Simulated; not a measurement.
# Ca3Mg: a listed cell, distorted in several ways

How do energy, forces, pressure and gap of Ca3Mg change under moves of single atoms, random distortions, further strains and shifts, distortions that keep the symmetry, other functionals? Each case is one self-consistent run.

Method: DFT PBEsol, scalar-relativistic, plane waves, PAW.

### 1 The structure to begin with

The structure is hexagonal, space group P-6m2 (No. 187). Conventional cell: a = 3.816 Å, b = 3.816 Å, c = 11.980 Å, α = 90.00°, β = 90.00°, γ = 120.00°. Ca (site symmetry -6m2) has 12 Ca at 3.82 to 3.92 Å as nearest neighbours. Ca (site symmetry 3m) is surrounded by 3 Mg at 3.52 Å and 9 Ca at 3.82 to 3.92 Å. Mg (site symmetry -6m2) is surrounded by 6 Ca at 3.52 Å and 6 Mg at 3.82 Å.

Structure file:

```
CELL_PARAMETERS angstrom
3.81574 0.00000 0.00000
-1.90787 3.30453 0.00000
0.00000 0.00000 11.97962
ATOMIC_POSITIONS crystal
Ca 0.66667 0.33333 0.00000
Ca 0.00000 0.00000 0.27047
Ca 0.00000 0.00000 0.72953
Mg 0.66667 0.33333 0.50000
```

The structure comes from the Materials Project (structure only).

### 2 A distortion that keeps the symmetry

Against the listed cell: strain xx, yy, zz, yz, xz, xy = +1.8, +1.8, +10.8, +0.0, +0.0, +0.0 %; atoms moved by 0.10 Å root mean square, at most 0.14 Å.

Contents of input.yaml:

```yaml
crystal:
  lattice:
    - [3.8861810328, 0.0, 0.0]
    - [-1.9430905164, 3.3655314981, 0.0]
    - [0.0, 0.0, 13.2789318021]
  atoms:
    - { symbol: Ca, position: [0.66666667, 0.33333333, 0.0] }
    - { symbol: Ca, position: [0.0, 0.0, 0.2822781601] }
    - { symbol: Ca, position: [0.0, 0.0, 0.7177218399] }
    - { symbol: Mg, position: [0.66666667, 0.33333333, 0.5] }
basis:
  ecutwfc: 420
kpoints:
  mp_grid: { grid: [12, 12, 4] }
hamiltonian:
  xc: pbesol
scf:
  occupations: { method: gaussian, width: 0.1 }
output:
  forces: true
  stress: true
  eigenvalues: true
```

Started as:

```
$ dft run input.yaml --threads 1 --pin off --max-ram 1331MiB --backend cpu --events-out ev --progress --plain --runs-dir out
```

Standard output, cut to the lines that bear on the results:

```text
Warning: RAYON_NUM_THREADS=1 ignored (pool sized by the plan → 1); use --threads N
[...]
Pseudopotentials: kind: paw
Pseudopotential: Ca, paw, valence charge 10, recommended cutoff 420 eV (normal), Ca.paw
Pseudopotential: Mg, paw, valence charge 10, recommended cutoff 420 eV (normal), Mg.paw
Functional definition: PBEsol
[...]
Crystal: 4 atoms, lattice volume = 173.676 Å³
Basis set: ecut = 420 eV, 3453 PW (Γ), exchange–correlation on 54×54×180 points (8 copies of the dense FFT grid, shifted against one another)
Bands: 24, of which v1, the nominal top of the filled ones, is band 20 counted from 1 (19 counted from 0)
Symmetry: 12 space group operations
Space group: P-6m2 (ITA 187), of the structure as read, at distance tolerance 5.6e-5 Å
k-points: 57 of 576 (time reversal used)
[...]
SCF iter   1: F=—  HF=-7292.772538 eV  |F-HF|=—  |Δ(HF+E_count)|=         —  Δρ=2.27e-3  dr2=6.99e-2  ethr=1.77e-3  ⟨swp⟩=8.4  Hψ=7669  notcnv=0
[...]
SCF iter   7: F=-7292.767568 eV  HF=-7292.767568 eV  |F-HF|=3.08e-10  |Δ(HF+E_count)|=   6.87e-9  Δρ=1.81e-6  dr2=8.12e-9  ethr=2.50e-10  ⟨swp⟩=8.1  Hψ=6828  notcnv=0
[...]
SCF converged after 7 iterations
Free energy (F): -7292.767568 eV
[...]
E sigma→0 (E₀):  -7292.759539 eV
Entropy (-TS):   -0.016057 eV (-4.014 meV/atom)
Fermi energy:    3.970728 eV
[...]
--- Forces (eV/Å), atoms counted from 1 ---
  atom   1  Ca     0.00000000     0.00000000     0.00000000
  atom   2  Ca     0.00000000     0.00000000    -0.05841780
  atom   3  Ca     0.00000000     0.00000000     0.05841780
  atom   4  Mg     0.00000000     0.00000000     0.00000000
[...]
--- Stress (GPa, compression-positive) ---
       -1.663634       0.000000       0.000000
       -0.000000      -1.663634       0.000000
        0.000000       0.000000      -3.963748
  P = ⅓ Tr σ = -2.4303 GPa (-24.303 kbar)
--- Band table (eV; the first three rows and the last of 57) ---
  k-point 0: bands = ["-72.0283", "-38.9758", "-38.9758", "-38.9569", "-38.2620", "-38.0568", "-38.0568", "-19.3066", "-19.2578", "-19.2578", "-19.1123", "-19.1105", "-19.0592", "-19.0592", "-19.0592", "-19.0592", "-0.5244", "0.7178", "0.8619", "2.7700", "3.4264", "5.1751", "5.2546", "6.1689"]
[...]
```

It took 9.7 s on 1 thread of an x86-64 CPU, shared host; peak memory 0.48 GiB.

### 3 A distortion that keeps the symmetry

What differs from the listed cell: strain xx, yy, zz, yz, xz, xy = -2.0, -2.0, -5.0, +0.0, +0.0, +0.0 %; atoms moved by 0.10 Å root mean square, at most 0.14 Å.

Contents of input.yaml:

```yaml
crystal:
  lattice:
    - [3.7385881157, 0.0, 0.0]
    - [-1.8692940579, 3.2377122825, 0.0]
    - [0.0, 0.0, 11.3780053832]
  atoms:
    - { symbol: Ca, position: [0.66666667, 0.33333333, 0.0] }
    - { symbol: Ca, position: [0.0, 0.0, 0.2586678399] }
    - { symbol: Ca, position: [0.0, 0.0, 0.7413321601] }
    - { symbol: Mg, position: [0.66666667, 0.33333333, 0.5] }
basis:
  ecutwfc: 420
kpoints:
  mp_grid: { grid: [12, 12, 4] }
hamiltonian:
  xc: pbesol
scf:
  occupations: { method: gaussian, width: 0.1 }
output:
  forces: true
  stress: true
  eigenvalues: true
```

Started as:

```
$ dft run input.yaml --threads 1 --pin off --max-ram 1331MiB --backend cpu --events-out ev --progress --plain --runs-dir out
```

Standard output, cut to the lines that bear on the results:

```text
Warning: RAYON_NUM_THREADS=1 ignored (pool sized by the plan → 1); use --threads N
[...]
[... 4 set-up lines as earlier in the session ...]
[...]
Crystal: 4 atoms, lattice volume = 137.725 Å³
Basis set: ecut = 420 eV, 2715 PW (Γ), exchange–correlation on 50×50×160 points (8 copies of the dense FFT grid, shifted against one another)
Bands: 24, of which v1, the nominal top of the filled ones, is band 20 counted from 1 (19 counted from 0)
[... 1 set-up line as earlier in the session ...]
Space group: P-6m2 (ITA 187), of the structure as read, at distance tolerance 5.2e-5 Å
k-points: 57 of 576 (time reversal used)
[...]
SCF iter   1: F=—  HF=-7293.035851 eV  |F-HF|=—  |Δ(HF+E_count)|=         —  Δρ=2.46e-3  dr2=1.98e-2  ethr=1.77e-3  ⟨swp⟩=7.7  Hψ=7259  notcnv=0
[...]
SCF iter   7: F=-7293.032468 eV  HF=-7293.032468 eV  |F-HF|=9.84e-9  |Δ(HF+E_count)|=   3.86e-8  Δρ=1.62e-6  dr2=1.34e-8  ethr=2.50e-10  ⟨swp⟩=5.3  Hψ=5588  notcnv=0
[...]
SCF converged after 7 iterations
Free energy (F): -7293.032468 eV
[...]
E sigma→0 (E₀):  -7293.020883 eV
Entropy (-TS):   -0.023169 eV (-5.792 meV/atom)
Fermi energy:    5.575782 eV
[...]
--- Forces (eV/Å), atoms counted from 1 ---
  atom   1  Ca     0.00000000     0.00000000     0.00000000
  atom   2  Ca     0.00000000     0.00000000     0.36246410
  atom   3  Ca     0.00000000    -0.00000000    -0.36246410
  atom   4  Mg     0.00000000     0.00000000     0.00000000
[...]
--- Stress (GPa, compression-positive) ---
        0.780658       0.000000       0.000000
        0.000000       0.780658       0.000000
        0.000000       0.000000       2.053139
  P = ⅓ Tr σ = 1.2048 GPa (12.048 kbar)
--- Band table (eV; the first three rows and the last of 57) ---
[... band rows left out ...]
[...]
```

Run time: 7.4 s. Hardware: 1 thread of an x86-64 CPU, shared host; peak memory 0.44 GiB.

### 4 A distortion of lower symmetry

The change: strain xx, yy, zz, yz, xz, xy = -6.0, -6.0, +3.0, +0.0, +0.0, +0.0 %; atoms moved by 0.06 Å root mean square, at most 0.09 Å.

Contents of input.yaml:

```yaml
crystal:
  lattice:
    - [3.586263678, 0.0, 0.0]
    - [-1.793131839, 3.1057954498, 0.0]
    - [0.0, 0.0, 12.3373335129]
  atoms:
    - { symbol: Ca, position: [0.66666667, 0.33333333, -0.0067037256] }
    - { symbol: Ca, position: [0.0, 0.0, 0.2692756908] }
    - { symbol: Ca, position: [0.0, 0.0, 0.7301045484] }
    - { symbol: Mg, position: [0.66666667, 0.33333333, 0.5073234863] }
basis:
  ecutwfc: 420
kpoints:
  mp_grid: { grid: [12, 12, 4] }
hamiltonian:
  xc: pbesol
scf:
  occupations: { method: gaussian, width: 0.1 }
output:
  forces: true
  stress: true
  eigenvalues: true
```

Started as:

```
$ dft run input.yaml --threads 1 --pin off --max-ram 1331MiB --backend cpu --events-out ev --progress --plain --runs-dir out
```

Standard output, cut to the lines that bear on the results:

```text
Warning: RAYON_NUM_THREADS=1 ignored (pool sized by the plan → 1); use --threads N
[...]
[... 4 set-up lines as earlier in the session ...]
[...]
Crystal: 4 atoms, lattice volume = 137.416 Å³
Basis set: ecut = 420 eV, 2639 PW (Γ), exchange–correlation on 48×48×180 points (8 copies of the dense FFT grid, shifted against one another)
Bands: 24, of which v1, the nominal top of the filled ones, is band 20 counted from 1 (19 counted from 0)
Symmetry: 6 space group operations
Space group: P3m1 (ITA 156), of the structure as read, at distance tolerance 5.2e-5 Å
k-points: 69 of 576 (time reversal used)
[...]
SCF iter   1: F=—  HF=-7292.986002 eV  |F-HF|=—  |Δ(HF+E_count)|=         —  Δρ=2.67e-3  dr2=4.83e-2  ethr=1.77e-3  ⟨swp⟩=7.9  Hψ=8895  notcnv=0
[...]
SCF iter   6: F=-7292.982049 eV  HF=-7292.982049 eV  |F-HF|=2.07e-8  |Δ(HF+E_count)|=   7.12e-7  Δρ=7.45e-6  dr2=9.13e-8  ethr=2.50e-10  ⟨swp⟩=5.3  Hψ=8455  notcnv=0
[...]
SCF converged after 6 iterations
Free energy (F): -7292.982049 eV
[...]
E sigma→0 (E₀):  -7292.972112 eV
Entropy (-TS):   -0.019874 eV (-4.968 meV/atom)
Fermi energy:    5.580986 eV
[...]
--- Forces (eV/Å), atoms counted from 1 ---
  atom   1  Ca     0.00000000    -0.00000000     0.14195089
  atom   2  Ca     0.00000000    -0.00000000     0.01497516
  atom   3  Ca     0.00000000    -0.00000000     0.05093819
  atom   4  Mg    -0.00000000    -0.00000000    -0.20784733
[...]
--- Stress (GPa, compression-positive) ---
        2.378514       0.000000       0.000000
        0.000000       2.378514      -0.000000
        0.000000       0.000000      -1.366600
  P = ⅓ Tr σ = 1.1301 GPa (11.301 kbar)
--- Band table (eV; the first three rows and the last of 69) ---
[... band rows left out ...]
[...]
```

Wall time 9 s (1 thread of an x86-64 CPU, shared host); peak memory 0.46 GiB.

Sizes of the forces (eV/Å): Ca1 0.14, Ca2 0.01, Ca3 0.05, Mg4 0.21.

### 5 A single atom displaced

Against the listed cell: atom 2 (Ca) moved by 0.22 Å.

Contents of input.yaml:

```yaml
crystal:
  lattice:
    - [3.8157424276, 0.0, 0.0]
    - [-1.9078712138, 3.3045298766, 0.0]
    - [0.0, 0.0, 11.979622]
  atoms:
    - { symbol: Ca, position: [0.66666667, 0.33333333, 0.0] }
    - { symbol: Ca, position: [0.0413883562, 0.0588495209, 0.2618299894] }
    - { symbol: Ca, position: [0.0, 0.0, 0.729527] }
    - { symbol: Mg, position: [0.66666667, 0.33333333, 0.5] }
basis:
  ecutwfc: 420
kpoints:
  mp_grid: { grid: [12, 12, 4] }
hamiltonian:
  xc: pbesol
scf:
  occupations: { method: gaussian, width: 0.1 }
output:
  forces: true
  stress: true
  eigenvalues: true
```

Started as:

```
$ dft run input.yaml --threads 1 --pin off --max-ram 1331MiB --backend cpu --events-out ev --progress --plain --runs-dir out
```

Standard output, cut to the lines that bear on the results:

```text
Warning: RAYON_NUM_THREADS=1 ignored (pool sized by the plan → 1); use --threads N
[...]
[... 4 set-up lines as earlier in the session ...]
[...]
Crystal: 4 atoms, lattice volume = 151.054 Å³
Basis set: ecut = 420 eV, 2957 PW (Γ), exchange–correlation on 54×54×162 points (8 copies of the dense FFT grid, shifted against one another)
Bands: 24, of which v1, the nominal top of the filled ones, is band 20 counted from 1 (19 counted from 0)
Symmetry: 1 space group operations
Space group: P1 (ITA 1), of the structure as read, at distance tolerance 5.3e-5 Å
k-points: 292 of 576 (time reversal used)
[...]
SCF iter   1: F=—  HF=-7293.087384 eV  |F-HF|=—  |Δ(HF+E_count)|=         —  Δρ=2.19e-3  dr2=8.68e-3  ethr=1.77e-3  ⟨swp⟩=7.9  Hψ=37879  notcnv=0
[...]
SCF iter   7: F=-7293.085447 eV  HF=-7293.085447 eV  |F-HF|=7.24e-8  |Δ(HF+E_count)|=   3.37e-8  Δρ=2.94e-6  dr2=7.77e-8  ethr=2.50e-10  ⟨swp⟩=6.1  Hψ=30597  notcnv=0
[...]
SCF converged after 7 iterations
Free energy (F): -7293.085447 eV
[...]
E sigma→0 (E₀):  -7293.074267 eV
Entropy (-TS):   -0.022358 eV (-5.590 meV/atom)
Fermi energy:    4.890017 eV
[...]
--- Forces (eV/Å), atoms counted from 1 ---
  atom   1  Ca     0.01240721     0.03032550    -0.09550194
  atom   2  Ca    -0.03100534    -0.08108709     0.21730739
  atom   3  Ca    -0.00000559     0.00028474    -0.04668512
  atom   4  Mg     0.01860312     0.05047635    -0.07512915
[...]
--- Stress (GPa, compression-positive) ---
       -0.529466       0.044617       0.006229
        0.044617      -0.925839       0.020109
        0.006229       0.020109      -0.735275
  P = ⅓ Tr σ = -0.7302 GPa (-7.302 kbar)
--- Band table (eV; the first three rows and the last of 292) ---
[... band rows left out ...]
[...]
```

Wall time 44 s (1 thread of an x86-64 CPU, shared host); peak memory 0.97 GiB.

Sizes of the forces (eV/Å): Ca1 0.10, Ca2 0.23, Ca3 0.05, Mg4 0.09.

### 6 Random moves and strain, cell strained

What differs from the listed cell: strain xx, yy, zz, yz, xz, xy = +1.6, +3.7, +1.3, +2.0, -0.3, -0.6 %; atoms moved by 0.10 Å root mean square, at most 0.13 Å.

Contents of input.yaml:

```yaml
crystal:
  lattice:
    - [3.878015344, -0.0212918427, -0.0102261897]
    - [-1.9574469487, 3.4367824974, 0.0712036924]
    - [-0.032105387, 0.23959244, 12.1365550482]
  atoms:
    - { symbol: Ca, position: [0.6641156071, 0.3295415652, -0.0035894288] }
    - { symbol: Ca, position: [-0.0193341142, -0.0333481627, 0.2711791992] }
    - { symbol: Ca, position: [-0.0003377918, 0.0146556399, 0.723837338] }
    - { symbol: Mg, position: [0.6888896388, 0.3558176176, 0.5085728915] }
basis:
  ecutwfc: 420
kpoints:
  mp_grid: { grid: [12, 12, 4] }
hamiltonian:
  xc: pbesol
scf:
  occupations: { method: gaussian, width: 0.1 }
output:
  forces: true
  stress: true
  eigenvalues: true
```

Started as:

```
$ dft run input.yaml --threads 1 --pin off --max-ram 1331MiB --backend cpu --events-out ev --progress --plain --runs-dir out
```

Standard output, cut to the lines that bear on the results:

```text
Warning: RAYON_NUM_THREADS=1 ignored (pool sized by the plan → 1); use --threads N
[...]
[... 4 set-up lines as earlier in the session ...]
[...]
Crystal: 4 atoms, lattice volume = 161.186 Å³
Basis set: ecut = 420 eV, 3187 PW (Γ), exchange–correlation on 54×54×180 points (8 copies of the dense FFT grid, shifted against one another)
Bands: 24, of which v1, the nominal top of the filled ones, is band 20 counted from 1 (19 counted from 0)
[... 1 set-up line as earlier in the session ...]
Space group: P1 (ITA 1), of the structure as read, at distance tolerance 5.4e-5 Å
k-points: 292 of 576 (time reversal used)
[...]
SCF iter   1: F=—  HF=-7293.002048 eV  |F-HF|=—  |Δ(HF+E_count)|=         —  Δρ=2.11e-3  dr2=1.51e-2  ethr=1.77e-3  ⟨swp⟩=8.2  Hψ=38464  notcnv=0
[...]
SCF iter   7: F=-7292.999885 eV  HF=-7292.999885 eV  |F-HF|=3.53e-8  |Δ(HF+E_count)|=   3.45e-9  Δρ=2.17e-6  dr2=3.98e-8  ethr=2.50e-10  ⟨swp⟩=6.4  Hψ=31842  notcnv=0
[...]
SCF converged after 7 iterations
Free energy (F): -7292.999885 eV
[...]
E sigma→0 (E₀):  -7292.987816 eV
Entropy (-TS):   -0.024138 eV (-6.035 meV/atom)
Fermi energy:    4.450162 eV
[...]
--- Forces (eV/Å), atoms counted from 1 ---
  atom   1  Ca     0.00120019     0.00506796     0.03355661
  atom   2  Ca     0.00181954     0.07457910     0.06181666
  atom   3  Ca     0.03501121    -0.04610321     0.13799298
  atom   4  Mg    -0.03803163    -0.03354148    -0.23336532
[...]
--- Stress (GPa, compression-positive) ---
       -1.601301      -0.023443       0.084396
       -0.023443      -1.717115      -0.333302
        0.084396      -0.333302      -1.539388
  P = ⅓ Tr σ = -1.6193 GPa (-16.193 kbar)
--- Band table (eV; the first three rows and the last of 292) ---
[... band rows left out ...]
[...]
```

Run time: 46 s. Hardware: 1 thread of an x86-64 CPU, shared host; peak memory 1 GiB.

Sizes of the forces (eV/Å): Ca1 0.03, Ca2 0.10, Ca3 0.15, Mg4 0.24.

### 7 Another functional, on a distorted cell: r2SCAN

Against the listed cell: strain xx, yy, zz, yz, xz, xy = -3.3, -3.3, +2.7, +0.0, +0.0, +0.0 %; atoms moved by 0.03 Å root mean square, at most 0.04 Å.

Contents of input.yaml:

```yaml
crystal:
  lattice:
    - [3.6910439651, 0.0, 0.0]
    - [-1.8455219825, 3.1965378402, 0.0]
    - [0.0, 0.0, 12.306905273]
  atoms:
    - { symbol: Ca, position: [0.66666667, 0.33333333, 0.0] }
    - { symbol: Ca, position: [0.0, 0.0, 0.274014548] }
    - { symbol: Ca, position: [0.0, 0.0, 0.725985452] }
    - { symbol: Mg, position: [0.66666667, 0.33333333, 0.5] }
basis:
  ecutwfc: 500
kpoints:
  mp_grid: { grid: [12, 12, 4] }
hamiltonian:
  xc: r2scan
scf:
  occupations: { method: gaussian, width: 0.1 }
output:
  forces: true
  stress: true
  eigenvalues: true
```

Started as:

```
$ dft run input.yaml --threads 1 --pin off --max-ram 1331MiB --backend cpu --events-out ev --progress --plain --runs-dir out
```

Standard output, cut to the lines that bear on the results:

```text
Warning: RAYON_NUM_THREADS=1 ignored (pool sized by the plan → 1); use --threads N
[...]
[... 1 set-up line as earlier in the session ...]
Pseudopotential: Ca, paw, valence charge 10, recommended cutoff 500 eV (meta_gga), Ca.paw
Pseudopotential: Mg, paw, valence charge 10, recommended cutoff 500 eV (meta_gga), Mg.paw
Functional definition: r2SCAN
[...]
Crystal: 4 atoms, lattice volume = 145.204 Å³
Basis set: ecut = 500 eV, 3693 PW (Γ), exchange–correlation on 108×108×360 points (64 copies of the dense FFT grid, shifted against one another)
Bands: 24, of which v1, the nominal top of the filled ones, is band 20 counted from 1 (19 counted from 0)
[... 1 set-up line as earlier in the session ...]
Space group: P-6m2 (ITA 187), of the structure as read, at distance tolerance 5.3e-5 Å
k-points: 57 of 576 (time reversal used)
[...]
SCF iter   1: F=—  HF=-7391.067030 eV  |F-HF|=—  |Δ(HF+E_count)|=         —  Δρ=5.46e-3  dr2=1.12e-1  dr2_τ=4.55e-3  ethr=1.77e-3  ⟨swp⟩=7.6  Hψ=6662  notcnv=0
[...]
SCF iter   7: F=-7391.134717 eV  HF=-7391.134717 eV  |F-HF|=1.57e-8  |Δ(HF+E_count)|=   7.74e-9  Δρ=4.45e-6  dr2=6.49e-8  dr2_τ=1.57e-9  ethr=2.50e-10  ⟨swp⟩=6.8  Hψ=6541  notcnv=0
[...]
SCF converged after 7 iterations
Free energy (F): -7391.134717 eV
[...]
E sigma→0 (E₀):  -7391.125793 eV
Entropy (-TS):   -0.017848 eV (-4.462 meV/atom)
Fermi energy:    5.280550 eV
[...]
--- Forces (eV/Å), atoms counted from 1 ---
  atom   1  Ca     0.00000000     0.00000000     0.00000000
  atom   2  Ca     0.00000000     0.00000000    -0.07538013
  atom   3  Ca     0.00000000     0.00000000     0.07538013
  atom   4  Mg     0.00000000     0.00000000    -0.00000000
[...]
--- Stress (GPa, compression-positive) ---
        1.988669      -0.000000      -0.000000
       -0.000000       1.988669       0.000000
       -0.000000       0.000000      -0.852188
  P = ⅓ Tr σ = 1.0417 GPa (10.417 kbar)
--- Band table (eV; the first three rows and the last of 57) ---
[... band rows left out ...]
[...]
```

It took 17 s on 1 thread of an x86-64 CPU, shared host; peak memory 0.68 GiB.

### 8 A change within the space group

The change: strain xx, yy, zz, yz, xz, xy = -2.1, -2.1, +0.9, +0.0, +0.0, +0.0 %; atoms moved by 0.03 Å root mean square, at most 0.04 Å.

Changes to input.yaml since step 7:

```diff
@@ -2,5 +2,5 @@
   lattice:
-    - [3.6910439651, 0.0, 0.0]
-    - [-1.8455219825, 3.1965378402, 0.0]
-    - [0.0, 0.0, 12.306905273]
+    - [3.7359934109, 0.0, 0.0]
+    - [-1.8679967054, 3.2354652022, 0.0]
+    - [0.0, 0.0, 12.0886365602]
   atoms:
@@ -11,3 +11,3 @@
 basis:
-  ecutwfc: 500
+  ecutwfc: 420
 kpoints:
@@ -15,3 +15,3 @@
 hamiltonian:
-  xc: r2scan
+  xc: pbesol
 scf:
```

Started as:

```
$ dft run input.yaml --threads 1 --pin off --max-ram 1331MiB --backend cpu --events-out ev --progress --plain --runs-dir out
```

Standard output, cut to the lines that bear on the results:

```text
Warning: RAYON_NUM_THREADS=1 ignored (pool sized by the plan → 1); use --threads N
[...]
[... 4 set-up lines as earlier in the session ...]
[...]
Crystal: 4 atoms, lattice volume = 146.124 Å³
Basis set: ecut = 420 eV, 2861 PW (Γ), exchange–correlation on 50×50×162 points (8 copies of the dense FFT grid, shifted against one another)
Bands: 24, of which v1, the nominal top of the filled ones, is band 20 counted from 1 (19 counted from 0)
[... 2 set-up lines as earlier in the session ...]
k-points: 57 of 576 (time reversal used)
[...]
SCF iter   1: F=—  HF=-7293.109431 eV  |F-HF|=—  |Δ(HF+E_count)|=         —  Δρ=2.33e-3  dr2=1.08e-2  ethr=1.77e-3  ⟨swp⟩=8.0  Hψ=7403  notcnv=0
[...]
SCF iter   7: F=-7293.107506 eV  HF=-7293.107506 eV  |F-HF|=3.49e-8  |Δ(HF+E_count)|=  2.64e-11  Δρ=2.27e-6  dr2=3.94e-8  ethr=2.50e-10  ⟨swp⟩=5.5  Hψ=5799  notcnv=0
[...]
SCF converged after 7 iterations
Free energy (F): -7293.107506 eV
[...]
E sigma→0 (E₀):  -7293.098209 eV
Entropy (-TS):   -0.018594 eV (-4.649 meV/atom)
Fermi energy:    5.142545 eV
[...]
--- Forces (eV/Å), atoms counted from 1 ---
  atom   1  Ca     0.00000000    -0.00000000     0.00000000
  atom   2  Ca     0.00000000    -0.00000000    -0.07255147
  atom   3  Ca     0.00000000    -0.00000000     0.07255147
  atom   4  Mg     0.00000000    -0.00000000     0.00000000
[...]
--- Stress (GPa, compression-positive) ---
        0.288163       0.000000       0.000000
        0.000000       0.288163       0.000000
        0.000000       0.000000      -0.941849
  P = ⅓ Tr σ = -0.1218 GPa (-1.218 kbar)
--- Band table (eV; the first three rows and the last of 57) ---
[... band rows left out ...]
[...]
```

Wall time 9.4 s (1 thread of an x86-64 CPU, shared host); peak memory 0.44 GiB.

### 9 Results

| step | case | energy (meV/atom) | pressure (GPa) | largest force (eV/Å) | gap on the mesh (eV) |
| --- | --- | --- | --- | --- | --- |
| 2 | a distortion that keeps the symmetry | +0.0 | -2.4 | 0.06 | 0.00 |
| 3 | a distortion that keeps the symmetry | -65.3 | 1.2 | 0.36 | 0.00 |
| 4 | a distortion of lower symmetry | -53.1 | 1.1 | 0.21 | 0.00 |
| 5 | a single atom displaced | -78.7 | -0.7 | 0.23 | 0.00 |
| 6 | random moves and strain, cell strained | -57.1 | -1.6 | 0.24 | 0.00 |
| 7 | another functional, on a distorted cell: r2SCAN | n/a | 1.0 | 0.08 | 0.00 |
| 8 | a change within the space group | -84.7 | -0.1 | 0.07 | 0.00 |

Energies are counted from step 2, with the smearing taken to zero. Other atoms or functionals have another zero of energy (n/a). A gap of 0.00 means none on the mesh at this level.

In words: Among the distorted cells of the listed formula and level the largest force, 0.36 eV/Å, comes in step 3, shared by 2 atoms. The distorted cells of the listed formula and level show no gap on the mesh.
